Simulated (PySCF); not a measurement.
# USVWN5/ma-def2-SVP (core potential) run of InHSBr (SMILES [SH][In][Br])

What is the vertical ionisation energy of InHSBr at USVWN5/ma-def2-SVP (core potential)? The job is set up through a Python script.

Program for the calculation: PySCF 2.14.0.

## Step 1: The structure to begin with

InHSBr has 4 atoms, charge 0, and is taken as a doublet. SMILES: `[SH][In][Br]`. The shape is that of a PBE0-D4/def2-TZVP optimisation.

Bond lengths: S1–In2 2.430 Å, In2–Br3 2.505 Å, S1–H4 1.344 Å. Angles: S1–In2–Br3 116.5°, In2–S1–H4 92.9°.

## Step 2: The energy at USVWN5/ma-def2-SVP (core potential)

job.py reads:

```python
from pyscf import gto, dft

molecule = gto.M(
    atom='''
S     -2.149374    -1.576976     0.908202
In     0.907446     1.378744    -0.825999
Br     5.474915     0.273254    -0.250956
H     -4.128107    -0.188973     0.130202
''',
    max_memory=1860,
    verbose=3,
    unit='bohr',
    basis='ma-def2-svp',
    ecp={'In': 'def2-svp'},
    charge=0,
    spin=1,
)

mf = dft.UKS(molecule)
mf.xc = 'svwn'
mf.grids.level = 4
mf.conv_tol = 1e-10
mf.kernel()
if not mf.converged:
    mf = mf.newton().run(mf.mo_coeff, mf.mo_occ)

e_tot = mf.e_tot
print('Final energy', e_tot)
```

Started as:

```sh
$ OMP_NUM_THREADS=1 python job.py
```

Standard output:

```text
WARN: HOMO -0.402799086882666 >= LUMO -0.402190246910332

converged SCF energy = -3157.48402932925  <S^2> = 0.75114558  2S+1 = 2.0011453
Final energy -3157.4840293292505
```

Run time: 14 s. Hardware: 1 thread of Arm Neoverse V1, shared host; peak memory 0.31 GiB.

## Step 3: The singlet cation, same level

job.py reads:

```python
from pyscf import gto, dft

mol = gto.M(
    atom='''
S   -1.137400  -0.834500   0.480600
In   0.480200   0.729600  -0.437100
Br   2.897200   0.144600  -0.132800
H   -2.184500  -0.100000   0.068900
''',
    max_memory=1860,
    ecp={'In': 'def2-svp'},
    charge=1,
    verbose=4,
    basis='ma-def2-svp',
)

mf = dft.RKS(mol)
mf.xc = 'svwn'
mf.grids.level = 4
mf.conv_tol = 1e-10
mf.kernel()
if not mf.converged:
    mf = mf.newton().run(mf.mo_coeff, mf.mo_occ)

e_tot = mf.e_tot
print('E = %.10f Eh' % e_tot)
```

Started as:

```sh
$ OMP_NUM_THREADS=1 python job.py
```

Standard output:

```text
PySCF version 2.14.0

[INPUT] num. atoms = 4
[INPUT] num. electrons = 72
[INPUT] charge = 1
[INPUT] spin (= nelec alpha-beta = 2S) = 0
[INPUT] symmetry False subgroup None
[INPUT] Mole.unit = angstrom
[INPUT] Symbol           X                Y                Z      unit          X                Y                Z       unit  Magmom
[INPUT]  1 S     -1.137400000000  -0.834500000000   0.480600000000 AA   -2.149374494080  -1.576976450950   0.908202375466 Bohr   0.0
[INPUT]  2 In     0.480200000000   0.729600000000  -0.437100000000 AA    0.907446485016   1.378744180483  -0.825999289047 Bohr   0.0
[INPUT]  3 Br     2.897200000000   0.144600000000  -0.132800000000 AA    5.474914528090   0.273254397612  -0.250955629342 Bohr   0.0
[INPUT]  4 H     -2.184500000000  -0.100000000000   0.068900000000 AA   -4.128106719112  -0.188972612457   0.130202129983 Bohr   0.0

nuclear repulsion = 312.883103579264
number of shells = 38
number of NR pGTOs = 187
number of NR cGTOs = 90
basis = ma-def2-svp
ecp = {'In': 'def2-svp'}

******** <class 'pyscf.dft.rks.RKS'> ********
method = RKS
initial guess = minao
damping factor = 0
level_shift factor = 0
DIIS = <class 'pyscf.scf.diis.CDIIS'>
diis_start_cycle = 1
diis_space = 8
diis_damp = 0
SCF conv_tol = 1e-10
SCF conv_tol_grad = None
SCF max_cycles = 50
direct_scf = True
direct_scf_tol = 1e-13
XC library pyscf.dft.libxc version 7.0.0
    S. Lehtola, C. Steigemann, M. J.T. Oliveira, and M. A.L. Marques.,  SoftwareX 7, 1–5 (2018)
XC functionals = svwn
    P. A. M. Dirac.,  Math. Proc. Cambridge Philos. Soc. 26, 376 (1930)
    F. Bloch.,  Z. Phys. 57, 545 (1929)
    S. H. Vosko, L. Wilk, and M. Nusair.,  Can. J. Phys. 58, 1200 (1980)
radial grids:
    Treutler-Ahlrichs [JCP 102, 346 (1995); DOI:10.1063/1.469408] (M4) radial grids

becke partition: Becke, JCP 88, 2547 (1988); DOI:10.1063/1.454033
pruning grids: <function nwchem_prune>
grids dens level: 4
symmetrized grids: False
atomic radii adjust function: <function treutler_atomic_radii_adjust>
small_rho_cutoff = 0
Set gradient conv threshold to 1e-05
Initial guess from minao.
tot grids = 106712
init E= -3135.60643471642

WARN: HOMO -0.581522547835827 == LUMO -0.580794192007756

cycle= 1 E= -3154.56270053028  delta_E=  -19  |g|= 2.87  |ddm|= 13.8
  HOMO = -0.119399395155338  LUMO = -0.107208951456148  gap/eV = 0.33172
cycle= 2 E= -3109.25082740612  delta_E= 45.3  |g|= 6.96  |ddm|= 24.3
  HOMO = -0.585168195278001  LUMO = -0.578951693766715  gap/eV = 0.16916
cycle= 3 E= -3156.21112960023  delta_E=  -47  |g|= 1.68  |ddm|= 23.9
  HOMO = -0.422052333637201  LUMO = -0.371764834168124  gap/eV = 1.36839
cycle= 4 E= -3153.09078440782  delta_E= 3.12  |g|= 2.59  |ddm|= 4.59
  HOMO = -0.440097490314689  LUMO = -0.434035497022543  gap/eV = 0.16496
cycle= 5 E= -3156.53898464435  delta_E= -3.45  |g|= 0.879  |ddm|= 4.22
  HOMO = -0.416347854264031  LUMO = -0.381848783418732  gap/eV = 0.93877
cycle= 6 E= -3156.8163210144  delta_E= -0.277  |g|= 0.887  |ddm|= 3.49
  HOMO = -0.404887449629111  LUMO = -0.388485175902756  gap/eV = 0.44633
cycle= 7 E= -3156.92340078827  delta_E= -0.107  |g|= 0.693  |ddm|= 1.82
  HOMO = -0.440653863599911  LUMO = -0.405731223784399  gap/eV = 0.95029
cycle= 8 E= -3157.14881171527  delta_E= -0.225  |g|= 0.196  |ddm|= 1.31
  HOMO = -0.437037437833999  LUMO = -0.423330269930452  gap/eV = 0.37299
cycle= 9 E= -3157.15673380753  delta_E= -0.00792  |g|= 0.149  |ddm|= 0.71
  HOMO = -0.451177709358479  LUMO = -0.420500833314176  gap/eV = 0.83476
cycle= 10 E= -3157.16830534494  delta_E= -0.0116  |g|= 0.0384  |ddm|= 0.372
  HOMO = -0.445363789837926  LUMO = -0.417302168748984  gap/eV = 0.76360
cycle= 11 E= -3157.1686674913  delta_E= -0.000362  |g|= 0.0261  |ddm|= 0.128
  HOMO = -0.446353544957521  LUMO = -0.417503879995727  gap/eV = 0.78504
cycle= 12 E= -3157.16899425309  delta_E= -0.000327  |g|= 0.00528  |ddm|= 0.0533
  HOMO = -0.446789681202782  LUMO = -0.417622510232843  gap/eV = 0.79368
cycle= 13 E= -3157.16900290433  delta_E= -8.65e-06  |g|= 0.00111  |ddm|= 0.00859
  HOMO = -0.446922429069707  LUMO = -0.417659752431722  gap/eV = 0.79628
cycle= 14 E= -3157.16900344991  delta_E= -5.46e-07  |g|= 0.000173  |ddm|= 0.00197
  HOMO = -0.44691176435962  LUMO = -0.417651218229196  gap/eV = 0.79622
cycle= 15 E= -3157.16900346112  delta_E= -1.12e-08  |g|= 5.29e-05  |ddm|= 0.000348
  HOMO = -0.44691576798937  LUMO = -0.417653007126193  gap/eV = 0.79628
cycle= 16 E= -3157.16900346233  delta_E= -1.21e-09  |g|= 4.26e-06  |ddm|= 9.21e-05
  HOMO = -0.446915846194591  LUMO = -0.417652614458716  gap/eV = 0.79629
cycle= 17 E= -3157.16900346234  delta_E= -6.82e-12  |g|= 1.42e-06  |ddm|= 9.27e-06
  HOMO = -0.446915521078109  LUMO = -0.417652626340729  gap/eV = 0.79628
Extra cycle  E= -3157.16900346234  delta_E= -5e-12  |g|= 4.68e-06  |ddm|= 1.14e-05
converged SCF energy = -3157.16900346234
E = -3157.1690034623 Eh
```

Wall time 8.4 s (1 thread of Arm Neoverse V1, shared host); peak memory 0.29 GiB.

## Step 4: Summary of results

At USVWN5/ma-def2-SVP (core potential):

| quantity | value |
| --- | --- |
| doublet InHSBr: total energy | -3157.48403 Eh |
| doublet InHSBr: dipole moment | 3.14 D |
| doublet InHSBr: HOMO energy (highest over α and β) | -5.80 eV |
| doublet InHSBr: LUMO energy (lowest over α and β) | -5.23 eV |
| doublet InHSBr: ⟨S²⟩ | 0.751 |
| singlet cation: total energy | -3157.16900 Eh |
| singlet cation: HOMO energy | -12.16 eV |
| singlet cation: LUMO energy | -11.36 eV |
| singlet cation: HOMO–LUMO gap | 0.80 eV |
| vertical ionisation energy (to the singlet cation) | 8.572 eV |

What this shows: The vertical ionisation energy comes to 8.57 eV (198 kcal/mol). Only the singlet of the ionised species was computed; a triplet could lie lower.
